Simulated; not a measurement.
# WNH (septet): PBE, BLYP, r2SCAN, B97M-V, PBE0, B3LYP over vertical spin and charge gaps, def2-QZVPP

Aim: run WNH (septet) with these functionals over vertical spin and charge gaps, and hold them against the top wave-function level at the same points.

Method: def2-QZVPP, all electrons in the functionals; program: unnamed code, Gaussian basis.

Plan: PBE, BLYP, r2SCAN, B97M-V, PBE0, B3LYP, at charge 0, septet; charge 0, quintet; charge 0, nonet; charge 1, sextet; charge 1, octet.

## Step 1: The system

The geometry is a PBE0/def2-TZVP stationary point (not a proven minimum). No spin-orbit coupling is included. Elements past krypton take def2 core potentials.

3 atoms, charge 0, spin multiplicity 7.

Atoms are counted from 1 here; the program's logs count them from 0.

Bond lengths: W1–N2 2.058 Å, N2–H3 1.028 Å. Angles: W1–N2–H3 115.8°.

No dispersion term is added; B97M-V holds VV10 nonlocal correlation. B3LYP takes the VWN-RPA correlation.

The geometry shown and the zero of energy belong to the point charge 0, septet. The yardstick, UCCSD(T), and other wave-function levels (R restricted, U unrestricted, valence and pair active spaces) come from earlier runs.

## Step 2: PBE, charge 0, septet

File in.yaml:

```yaml
crystal:
  periodic: [false, false, false]
  atoms:
    - {symbol: W, position_ang: [0.000000, 0.005869, 0.157615]}
    - {symbol: N, position_ang: [0.000000, -0.131830, -1.895665]}
    - {symbol: H, position_ang: [0.000000, 0.761470, -2.404753]}
basis:
  gaussian: {orbitals: "def2-QZVPP.json"}
magnetization: {spin_polarized: true, initial_magnetization: 6}
hamiltonian: {xc: {name: PBE}}
output: {orbitals: {seedname: orbitals}}
```

Command:

```bash
$ dft run in.yaml --threads 2 --pin off --events-out ev --progress --plain --max-ram 24576MiB --backend cuda --devices 0, --max-vram 18GiB
```

Standard output (excerpt; [...] marks lines left out):

```text
Functional definition: PBE
  name "PBE"
  cite "Perdew, Burke & Ernzerhof, Phys. Rev. Lett. 77, 3865 (1996) doi:10.1103/PhysRevLett.77.3865"
  parent pbe
[...]
656 factors; their error is unknown
[...]
mean field -3326.40359844 eV, -122.2430775253 hartree, gradient 1.2e-5 eV, S^2 12.009403; 11 other end points of the search recorded, 0 dependent functions left out
reference -3326.40364262 eV, -122.2430791488 hartree; 14, 8 occupied and 154, 160 virtual orbitals, 656 factors
Total energy: -3326.40364262 eV, -122.2430791488 hartree
```

It took 25 s on 1 × H100 (card shared with other runs) with 2 threads of AMD EPYC 7R13, shared host; peak host memory 0.81 GiB.

From the report: ⟨S²⟩ of the determinant 12.009 (pure septet: 12.00).

## Step 3: PBE, charge 0, quintet

Changes to in.yaml since step 2:

```diff
@@ -8,3 +8,3 @@
   gaussian: {orbitals: "def2-QZVPP.json"}
-magnetization: {spin_polarized: true, initial_magnetization: 6}
+magnetization: {spin_polarized: true, initial_magnetization: 4}
 hamiltonian: {xc: {name: PBE}}
```

Same command.

Standard output (excerpt; [...] marks lines left out):

```text
Functional definition: PBE
  name "PBE"
  cite "Perdew, Burke & Ernzerhof, Phys. Rev. Lett. 77, 3865 (1996) doi:10.1103/PhysRevLett.77.3865"
  parent pbe
[...]
656 factors; their error is unknown
[...]
mean field -3328.07480505 eV, -122.3044932355 hartree, gradient 2.2e-5 eV, S^2 6.210651; 8 other end points of the search recorded, 0 dependent functions left out
reference -3328.07484724 eV, -122.3044947858 hartree; 13, 9 occupied and 155, 159 virtual orbitals, 656 factors
Total energy: -3328.07484724 eV, -122.3044947858 hartree
```

Run time: 7 s. Hardware: 1 × H100 (card shared with other runs) with 2 threads of AMD EPYC 7R13, shared host; peak host memory 0.8 GiB.

From the report: ⟨S²⟩ of the determinant 6.211 (pure quintet: 6.00).

From charge 0, septet: -1.671 eV.

## Step 4: PBE, charge 0, nonet

Changes to in.yaml since step 3:

```diff
@@ -8,3 +8,3 @@
   gaussian: {orbitals: "def2-QZVPP.json"}
-magnetization: {spin_polarized: true, initial_magnetization: 4}
+magnetization: {spin_polarized: true, initial_magnetization: 8}
 hamiltonian: {xc: {name: PBE}}
```

Launched as before.

Standard output (excerpt; [...] marks lines left out):

```text
Functional definition: PBE
  name "PBE"
  cite "Perdew, Burke & Ernzerhof, Phys. Rev. Lett. 77, 3865 (1996) doi:10.1103/PhysRevLett.77.3865"
  parent pbe
[...]
656 factors; their error is unknown
[...]
mean field -3322.07719902 eV, -122.0840852791 hartree, gradient 4.4e-5 eV, S^2 20.004268; 5 other end points of the search recorded, 0 dependent functions left out
reference -3322.07724464 eV, -122.0840869558 hartree; 15, 7 occupied and 153, 161 virtual orbitals, 656 factors
Total energy: -3322.07724464 eV, -122.0840869558 hartree
```

It took 6.5 s on 1 × H100 (card shared with other runs) with 2 threads of AMD EPYC 7R13, shared host; peak host memory 0.81 GiB.

From the report: ⟨S²⟩ of the determinant 20.004 (pure nonet: 20.00).

From charge 0, septet: +4.326 eV.

## Step 5: PBE, charge 1, sextet

Changes to in.yaml since step 4:

```diff
@@ -8,3 +8,4 @@
   gaussian: {orbitals: "def2-QZVPP.json"}
-magnetization: {spin_polarized: true, initial_magnetization: 8}
+total_charge: 1
+magnetization: {spin_polarized: true, initial_magnetization: 5}
 hamiltonian: {xc: {name: PBE}}
```

Launched as before.

Standard output (excerpt; [...] marks lines left out):

```text
Functional definition: PBE
  name "PBE"
  cite "Perdew, Burke & Ernzerhof, Phys. Rev. Lett. 77, 3865 (1996) doi:10.1103/PhysRevLett.77.3865"
  parent pbe
[...]
656 factors; their error is unknown
[...]
mean field -3318.88254917 eV, -121.9666840627 hartree, gradient 1.5e-5 eV, S^2 8.776720; 12 other end points of the search recorded, 0 dependent functions left out
reference -3318.88258961 eV, -121.9666855487 hartree; 13, 8 occupied and 155, 160 virtual orbitals, 656 factors
Total energy: -3318.88258961 eV, -121.9666855487 hartree
```

Run time: 15 s. Hardware: 1 × H100 (card shared with other runs) with 2 threads of AMD EPYC 7R13, shared host; peak host memory 0.8 GiB.

From the report: ⟨S²⟩ of the determinant 8.777 (pure sextet: 8.75).

From charge 0, septet: +7.521 eV.

## Step 6: PBE, charge 1, octet

Changes to in.yaml since step 5:

```diff
@@ -9,3 +9,3 @@
 total_charge: 1
-magnetization: {spin_polarized: true, initial_magnetization: 5}
+magnetization: {spin_polarized: true, initial_magnetization: 7}
 hamiltonian: {xc: {name: PBE}}
```

Same command.

Standard output (excerpt; [...] marks lines left out):

```text
Functional definition: PBE
  name "PBE"
  cite "Perdew, Burke & Ernzerhof, Phys. Rev. Lett. 77, 3865 (1996) doi:10.1103/PhysRevLett.77.3865"
  parent pbe
[...]
656 factors; their error is unknown
[...]
mean field -3316.64776206 eV, -121.8845571510 hartree, gradient 6.3e-6 eV, S^2 15.754559; 0 other end points of the search recorded, 0 dependent functions left out
reference -3316.64780727 eV, -121.8845588126 hartree; 14, 7 occupied and 154, 161 virtual orbitals, 656 factors
Total energy: -3316.64780727 eV, -121.8845588126 hartree
```

Run time: 3.8 s. Hardware: 1 × H100 (card shared with other runs) with 2 threads of AMD EPYC 7R13, shared host; peak host memory 0.78 GiB.

From the report: ⟨S²⟩ of the determinant 15.755 (pure octet: 15.75).

From charge 0, septet: +9.756 eV.

## Step 7: BLYP, charge 0, septet

Changes to in.yaml since step 6:

```diff
@@ -8,5 +8,3 @@
   gaussian: {orbitals: "def2-QZVPP.json"}
-total_charge: 1
-magnetization: {spin_polarized: true, initial_magnetization: 7}
-hamiltonian: {xc: {name: PBE}}
-output: {orbitals: {seedname: orbitals}}
+magnetization: {spin_polarized: true, initial_magnetization: 6}
+hamiltonian: {xc: {name: BLYP}}
```

Launched as before.

Standard output (excerpt; [...] marks lines left out):

```text
Functional definition: BLYP
  name "BLYP"
  cite "Becke, Phys. Rev. A 38, 3098 (1988) doi:10.1103/PhysRevA.38.3098"
  cite "Lee, Yang & Parr, Phys. Rev. B 37, 785 (1988) doi:10.1103/PhysRevB.37.785"
[...]
656 factors; their error is unknown
[...]
mean field -3326.25599398 eV, -122.2376531616 hartree, gradient 1.2e-5 eV, S^2 12.004953; 11 other end points of the search recorded, 0 dependent functions left out
reference -3326.25625950 eV, -122.2376629191 hartree; 14, 8 occupied and 154, 160 virtual orbitals, 656 factors
Total energy: -3326.25625950 eV, -122.2376629191 hartree
```

Run time: 24 s. Hardware: 1 × H100 (card shared with other runs) with 2 threads of AMD EPYC 7R13, shared host; peak host memory 0.81 GiB.

From the report: ⟨S²⟩ of the determinant 12.005 (pure septet: 12.00).

## Step 8: BLYP, charge 0, quintet

Changes to in.yaml since step 7:

```diff
@@ -8,3 +8,3 @@
   gaussian: {orbitals: "def2-QZVPP.json"}
-magnetization: {spin_polarized: true, initial_magnetization: 6}
+magnetization: {spin_polarized: true, initial_magnetization: 4}
 hamiltonian: {xc: {name: BLYP}}
```

The command is unchanged.

Standard output (excerpt; [...] marks lines left out):

```text
Functional definition: BLYP
  name "BLYP"
  cite "Becke, Phys. Rev. A 38, 3098 (1988) doi:10.1103/PhysRevA.38.3098"
  cite "Lee, Yang & Parr, Phys. Rev. B 37, 785 (1988) doi:10.1103/PhysRevB.37.785"
[...]
656 factors; their error is unknown
[...]
mean field -3328.06167694 eV, -122.3040107864 hartree, gradient 4.6e-5 eV, S^2 6.132439; 8 other end points of the search recorded, 0 dependent functions left out
reference -3328.06194073 eV, -122.3040204805 hartree; 13, 9 occupied and 155, 159 virtual orbitals, 656 factors
Total energy: -3328.06194073 eV, -122.3040204805 hartree
```

Wall time 9.5 s (1 × H100 (card shared with other runs) with 2 threads of AMD EPYC 7R13, shared host); peak host memory 0.79 GiB.

From the report: ⟨S²⟩ of the determinant 6.132 (pure quintet: 6.00).

From charge 0, septet: -1.806 eV.

## Step 9: BLYP, charge 0, nonet

Changes to in.yaml since step 8:

```diff
@@ -8,3 +8,3 @@
   gaussian: {orbitals: "def2-QZVPP.json"}
-magnetization: {spin_polarized: true, initial_magnetization: 4}
+magnetization: {spin_polarized: true, initial_magnetization: 8}
 hamiltonian: {xc: {name: BLYP}}
```

The command is unchanged.

Standard output (excerpt; [...] marks lines left out):

```text
Functional definition: BLYP
  name "BLYP"
  cite "Becke, Phys. Rev. A 38, 3098 (1988) doi:10.1103/PhysRevA.38.3098"
  cite "Lee, Yang & Parr, Phys. Rev. B 37, 785 (1988) doi:10.1103/PhysRevB.37.785"
[...]
656 factors; their error is unknown
[...]
mean field -3321.67615119 eV, -122.0693470432 hartree, gradient 5.1e-5 eV, S^2 20.003592; 5 other end points of the search recorded, 0 dependent functions left out
reference -3321.67643477 eV, -122.0693574648 hartree; 15, 7 occupied and 153, 161 virtual orbitals, 656 factors
Total energy: -3321.67643477 eV, -122.0693574648 hartree
```

Wall time 8.5 s (1 × H100 (card shared with other runs) with 2 threads of AMD EPYC 7R13, shared host); peak host memory 0.8 GiB.

From the report: ⟨S²⟩ of the determinant 20.004 (pure nonet: 20.00).

From charge 0, septet: +4.580 eV.

## Step 10: BLYP, charge 1, sextet

Changes to in.yaml since step 9:

```diff
@@ -8,3 +8,4 @@
   gaussian: {orbitals: "def2-QZVPP.json"}
-magnetization: {spin_polarized: true, initial_magnetization: 8}
+total_charge: 1
+magnetization: {spin_polarized: true, initial_magnetization: 5}
 hamiltonian: {xc: {name: BLYP}}
```

Launched as before.

Standard output (excerpt; [...] marks lines left out):

```text
Functional definition: BLYP
  name "BLYP"
  cite "Becke, Phys. Rev. A 38, 3098 (1988) doi:10.1103/PhysRevA.38.3098"
  cite "Lee, Yang & Parr, Phys. Rev. B 37, 785 (1988) doi:10.1103/PhysRevB.37.785"
[...]
656 factors; their error is unknown
[...]
mean field -3318.98337289 eV, -121.9703892660 hartree, gradient 1.0e-6 eV, S^2 8.762029; 16 other end points of the search recorded, 0 dependent functions left out
reference -3318.98363734 eV, -121.9703989843 hartree; 13, 8 occupied and 155, 160 virtual orbitals, 656 factors
Total energy: -3318.98363734 eV, -121.9703989843 hartree
```

Wall time 21 s (1 × H100 (card shared with other runs) with 2 threads of AMD EPYC 7R13, shared host); peak host memory 0.81 GiB.

From the report: ⟨S²⟩ of the determinant 8.762 (pure sextet: 8.75).

From charge 0, septet: +7.273 eV.

## Step 11: BLYP, charge 1, octet

Changes to in.yaml since step 10:

```diff
@@ -9,3 +9,3 @@
 total_charge: 1
-magnetization: {spin_polarized: true, initial_magnetization: 5}
+magnetization: {spin_polarized: true, initial_magnetization: 7}
 hamiltonian: {xc: {name: BLYP}}
```

Launched as before.

Standard output (excerpt; [...] marks lines left out):

```text
Functional definition: BLYP
  name "BLYP"
  cite "Becke, Phys. Rev. A 38, 3098 (1988) doi:10.1103/PhysRevA.38.3098"
  cite "Lee, Yang & Parr, Phys. Rev. B 37, 785 (1988) doi:10.1103/PhysRevB.37.785"
[...]
656 factors; their error is unknown
[...]
mean field -3316.50166150 eV, -121.8791880547 hartree, gradient 2.6e-5 eV, S^2 15.753728; 0 other end points of the search recorded, 0 dependent functions left out
reference -3316.50193105 eV, -121.8791979604 hartree; 14, 7 occupied and 154, 161 virtual orbitals, 656 factors
Total energy: -3316.50193105 eV, -121.8791979604 hartree
```

It took 4.3 s on 1 × H100 (card shared with other runs) with 2 threads of AMD EPYC 7R13, shared host; peak host memory 0.78 GiB.

From the report: ⟨S²⟩ of the determinant 15.754 (pure octet: 15.75).

From charge 0, septet: +9.754 eV.

## Step 12: r2SCAN, charge 0, septet

Changes to in.yaml since step 11:

```diff
@@ -8,4 +8,3 @@
   gaussian: {orbitals: "def2-QZVPP.json"}
-total_charge: 1
-magnetization: {spin_polarized: true, initial_magnetization: 7}
-hamiltonian: {xc: {name: BLYP}}
+magnetization: {spin_polarized: true, initial_magnetization: 6}
+hamiltonian: {xc: {name: r2SCAN}}
```

Same command.

Standard output (excerpt; [...] marks lines left out):

```text
Functional definition: r2SCAN
  name "r2SCAN"
  cite "Furness, Kaplan, Ning, Perdew & Sun, J. Phys. Chem. Lett. 11, 8208 (2020) doi:10.1021/acs.jpclett.0c02405"
  cite "Furness, Kaplan, Ning, Perdew & Sun, J. Phys. Chem. Lett. 11, 9248 (2020) doi:10.1021/acs.jpclett.0c03077"
  parent r2scan
[...]
656 factors; their error is unknown
[...]
mean field -3327.73549635 eV, -122.2920238707 hartree, gradient 1.0e-5 eV, S^2 12.016592; 1 other end points of the search recorded, 0 dependent functions left out
reference -3327.73551571 eV, -122.2920245821 hartree; 14, 8 occupied and 154, 160 virtual orbitals, 656 factors
Total energy: -3327.73551571 eV, -122.2920245821 hartree
```

It took 14 s on 1 × H100 (card shared with other runs) with 2 threads of AMD EPYC 7R13, shared host; peak host memory 0.83 GiB.

From the report: ⟨S²⟩ of the determinant 12.017 (pure septet: 12.00).

## Step 13: r2SCAN, charge 0, quintet

Changes to in.yaml since step 12:

```diff
@@ -8,3 +8,3 @@
   gaussian: {orbitals: "def2-QZVPP.json"}
-magnetization: {spin_polarized: true, initial_magnetization: 6}
+magnetization: {spin_polarized: true, initial_magnetization: 4}
 hamiltonian: {xc: {name: r2SCAN}}
```

The command is unchanged.

Standard output (excerpt; [...] marks lines left out):

```text
Functional definition: r2SCAN
  name "r2SCAN"
  cite "Furness, Kaplan, Ning, Perdew & Sun, J. Phys. Chem. Lett. 11, 8208 (2020) doi:10.1021/acs.jpclett.0c02405"
  cite "Furness, Kaplan, Ning, Perdew & Sun, J. Phys. Chem. Lett. 11, 9248 (2020) doi:10.1021/acs.jpclett.0c03077"
  parent r2scan
[...]
656 factors; their error is unknown
[...]
mean field -3329.04785733 eV, -122.3402522471 hartree, gradient 4.8e-5 eV, S^2 6.420915; 9 other end points of the search recorded, 0 dependent functions left out
reference -3329.04787606 eV, -122.3402529354 hartree; 13, 9 occupied and 155, 159 virtual orbitals, 656 factors
Total energy: -3329.04787606 eV, -122.3402529354 hartree
```

Run time: 14 s. Hardware: 1 × H100 (card shared with other runs) with 2 threads of AMD EPYC 7R13, shared host; peak host memory 0.86 GiB.

From the report: ⟨S²⟩ of the determinant 6.421 (pure quintet: 6.00).

From charge 0, septet: -1.312 eV.

## Step 14: r2SCAN, charge 0, nonet

Changes to in.yaml since step 13:

```diff
@@ -8,3 +8,3 @@
   gaussian: {orbitals: "def2-QZVPP.json"}
-magnetization: {spin_polarized: true, initial_magnetization: 4}
+magnetization: {spin_polarized: true, initial_magnetization: 8}
 hamiltonian: {xc: {name: r2SCAN}}
```

The command is unchanged.

Standard output (excerpt; [...] marks lines left out):

```text
Functional definition: r2SCAN
  name "r2SCAN"
  cite "Furness, Kaplan, Ning, Perdew & Sun, J. Phys. Chem. Lett. 11, 8208 (2020) doi:10.1021/acs.jpclett.0c02405"
  cite "Furness, Kaplan, Ning, Perdew & Sun, J. Phys. Chem. Lett. 11, 9248 (2020) doi:10.1021/acs.jpclett.0c03077"
  parent r2scan
[...]
656 factors; their error is unknown
[...]
mean field -3323.67691574 eV, -122.1428737844 hartree, gradient 3.4e-5 eV, S^2 20.008622; 5 other end points of the search recorded, 0 dependent functions left out
reference -3323.67693592 eV, -122.1428745261 hartree; 15, 7 occupied and 153, 161 virtual orbitals, 656 factors
Total energy: -3323.67693592 eV, -122.1428745261 hartree
```

It took 17 s on 1 × H100 (card shared with other runs) with 2 threads of AMD EPYC 7R13, shared host; peak host memory 0.83 GiB.

From the report: ⟨S²⟩ of the determinant 20.009 (pure nonet: 20.00).

From charge 0, septet: +4.059 eV.

## Step 15: r2SCAN, charge 1, sextet

Changes to in.yaml since step 14:

```diff
@@ -8,3 +8,4 @@
   gaussian: {orbitals: "def2-QZVPP.json"}
-magnetization: {spin_polarized: true, initial_magnetization: 8}
+total_charge: 1
+magnetization: {spin_polarized: true, initial_magnetization: 5}
 hamiltonian: {xc: {name: r2SCAN}}
```

Launched as before.

Standard output (excerpt; [...] marks lines left out):

```text
Functional definition: r2SCAN
  name "r2SCAN"
  cite "Furness, Kaplan, Ning, Perdew & Sun, J. Phys. Chem. Lett. 11, 8208 (2020) doi:10.1021/acs.jpclett.0c02405"
  cite "Furness, Kaplan, Ning, Perdew & Sun, J. Phys. Chem. Lett. 11, 9248 (2020) doi:10.1021/acs.jpclett.0c03077"
  parent r2scan
[...]
656 factors; their error is unknown
[...]
mean field -3320.09958367 eV, -122.0114092556 hartree, gradient 1.8e-5 eV, S^2 8.801201; 16 other end points of the search recorded, 0 dependent functions left out
reference -3320.09959632 eV, -122.0114097203 hartree; 13, 8 occupied and 155, 160 virtual orbitals, 656 factors
Total energy: -3320.09959632 eV, -122.0114097203 hartree
```

It took 38 s on 1 × H100 (card shared with other runs) with 2 threads of AMD EPYC 7R13, shared host; peak host memory 0.85 GiB.

From the report: ⟨S²⟩ of the determinant 8.801 (pure sextet: 8.75).

From charge 0, septet: +7.636 eV.

## Step 16: r2SCAN, charge 1, octet

Changes to in.yaml since step 15:

```diff
@@ -9,3 +9,3 @@
 total_charge: 1
-magnetization: {spin_polarized: true, initial_magnetization: 5}
+magnetization: {spin_polarized: true, initial_magnetization: 7}
 hamiltonian: {xc: {name: r2SCAN}}
```

Launched as before.

Standard output (excerpt; [...] marks lines left out):

```text
Functional definition: r2SCAN
  name "r2SCAN"
  cite "Furness, Kaplan, Ning, Perdew & Sun, J. Phys. Chem. Lett. 11, 8208 (2020) doi:10.1021/acs.jpclett.0c02405"
  cite "Furness, Kaplan, Ning, Perdew & Sun, J. Phys. Chem. Lett. 11, 9248 (2020) doi:10.1021/acs.jpclett.0c03077"
  parent r2scan
[...]
656 factors; their error is unknown
[...]
mean field -3318.26310084 eV, -121.9439197563 hartree, gradient 4.0e-5 eV, S^2 15.758813; 0 other end points of the search recorded, 0 dependent functions left out
reference -3318.26311470 eV, -121.9439202655 hartree; 14, 7 occupied and 154, 161 virtual orbitals, 656 factors
Total energy: -3318.26311470 eV, -121.9439202655 hartree
```

Run time: 6.5 s. Hardware: 1 × H100 (card shared with other runs) with 2 threads of AMD EPYC 7R13, shared host; peak host memory 0.82 GiB.

From the report: ⟨S²⟩ of the determinant 15.759 (pure octet: 15.75).

From charge 0, septet: +9.472 eV.

## Step 17: B97M-V, charge 0, septet

Changes to in.yaml since step 16:

```diff
@@ -8,4 +8,3 @@
   gaussian: {orbitals: "def2-QZVPP.json"}
-total_charge: 1
-magnetization: {spin_polarized: true, initial_magnetization: 7}
-hamiltonian: {xc: {name: r2SCAN}}
+magnetization: {spin_polarized: true, initial_magnetization: 6}
+hamiltonian: {xc: {name: B97M-V}}
```

Same command.

Standard output (excerpt; [...] marks lines left out):

```text
Functional definition: B97M-V
  name "B97M-V"
  cite "Mardirossian & Head-Gordon, J. Chem. Phys. 142, 074111 (2015) doi:10.1063/1.4907719"
  cite "Becke, J. Chem. Phys. 107, 8554 (1997) doi:10.1063/1.475007"
  cite "Vydrov & Van Voorhis, J. Chem. Phys. 133, 244103 (2010) doi:10.1063/1.3521275"
  # Of w^i u^j: cxij and so on, Table III.
[...]
  gx(w, u) = cx00 + cx01*u + cx02*u^2 + (cx10 + cx11*u)*w
[...]
  gos(w, u) = cos00 + cos01*u + cos03*u^3 + cos10*w + cos32*w^3*u^2
[...]
      + integral(e_c_pw_mod_opposite_spin*gos(b97_w_opposite, b97_u_opposite)) + vv10(b, c)
656 factors; their error is unknown
[...]
mean field -3326.91696581 eV, -122.2619434282 hartree, gradient 2.0e-5 eV, S^2 12.015457; 5 other end points of the search recorded, 0 dependent functions left out
reference -3326.91702908 eV, -122.2619457534 hartree; 14, 8 occupied and 154, 160 virtual orbitals, 656 factors
Total energy: -3326.91702908 eV, -122.2619457534 hartree
```

Run time: 22 s. Hardware: 1 × H100 (card shared with other runs) with 2 threads of AMD EPYC 7R13, shared host; peak host memory 0.92 GiB.

From the report: ⟨S²⟩ of the determinant 12.015 (pure septet: 12.00).

## Step 18: B97M-V, charge 0, quintet

Changes to in.yaml since step 17:

```diff
@@ -8,3 +8,3 @@
   gaussian: {orbitals: "def2-QZVPP.json"}
-magnetization: {spin_polarized: true, initial_magnetization: 6}
+magnetization: {spin_polarized: true, initial_magnetization: 4}
 hamiltonian: {xc: {name: B97M-V}}
```

The command is unchanged.

Standard output (excerpt; [...] marks lines left out):

```text
Functional definition: B97M-V
  name "B97M-V"
  cite "Mardirossian & Head-Gordon, J. Chem. Phys. 142, 074111 (2015) doi:10.1063/1.4907719"
  cite "Becke, J. Chem. Phys. 107, 8554 (1997) doi:10.1063/1.475007"
  cite "Vydrov & Van Voorhis, J. Chem. Phys. 133, 244103 (2010) doi:10.1063/1.3521275"
  # Of w^i u^j: cxij and so on, Table III.
[...]
  gx(w, u) = cx00 + cx01*u + cx02*u^2 + (cx10 + cx11*u)*w
[...]
  gos(w, u) = cos00 + cos01*u + cos03*u^3 + cos10*w + cos32*w^3*u^2
[...]
      + integral(e_c_pw_mod_opposite_spin*gos(b97_w_opposite, b97_u_opposite)) + vv10(b, c)
656 factors; their error is unknown
[...]
mean field -3328.25605301 eV, -122.3111539751 hartree, gradient 8.8e-5 eV, S^2 6.386059; 8 other end points of the search recorded, 0 dependent functions left out
reference -3328.25611462 eV, -122.3111562391 hartree; 13, 9 occupied and 155, 159 virtual orbitals, 656 factors
Total energy: -3328.25611462 eV, -122.3111562391 hartree
```

Wall time 15 s (1 × H100 (card shared with other runs) with 2 threads of AMD EPYC 7R13, shared host); peak host memory 0.94 GiB.

From the report: ⟨S²⟩ of the determinant 6.386 (pure quintet: 6.00).

From charge 0, septet: -1.339 eV.

(Part 1 of 2 ends here.)
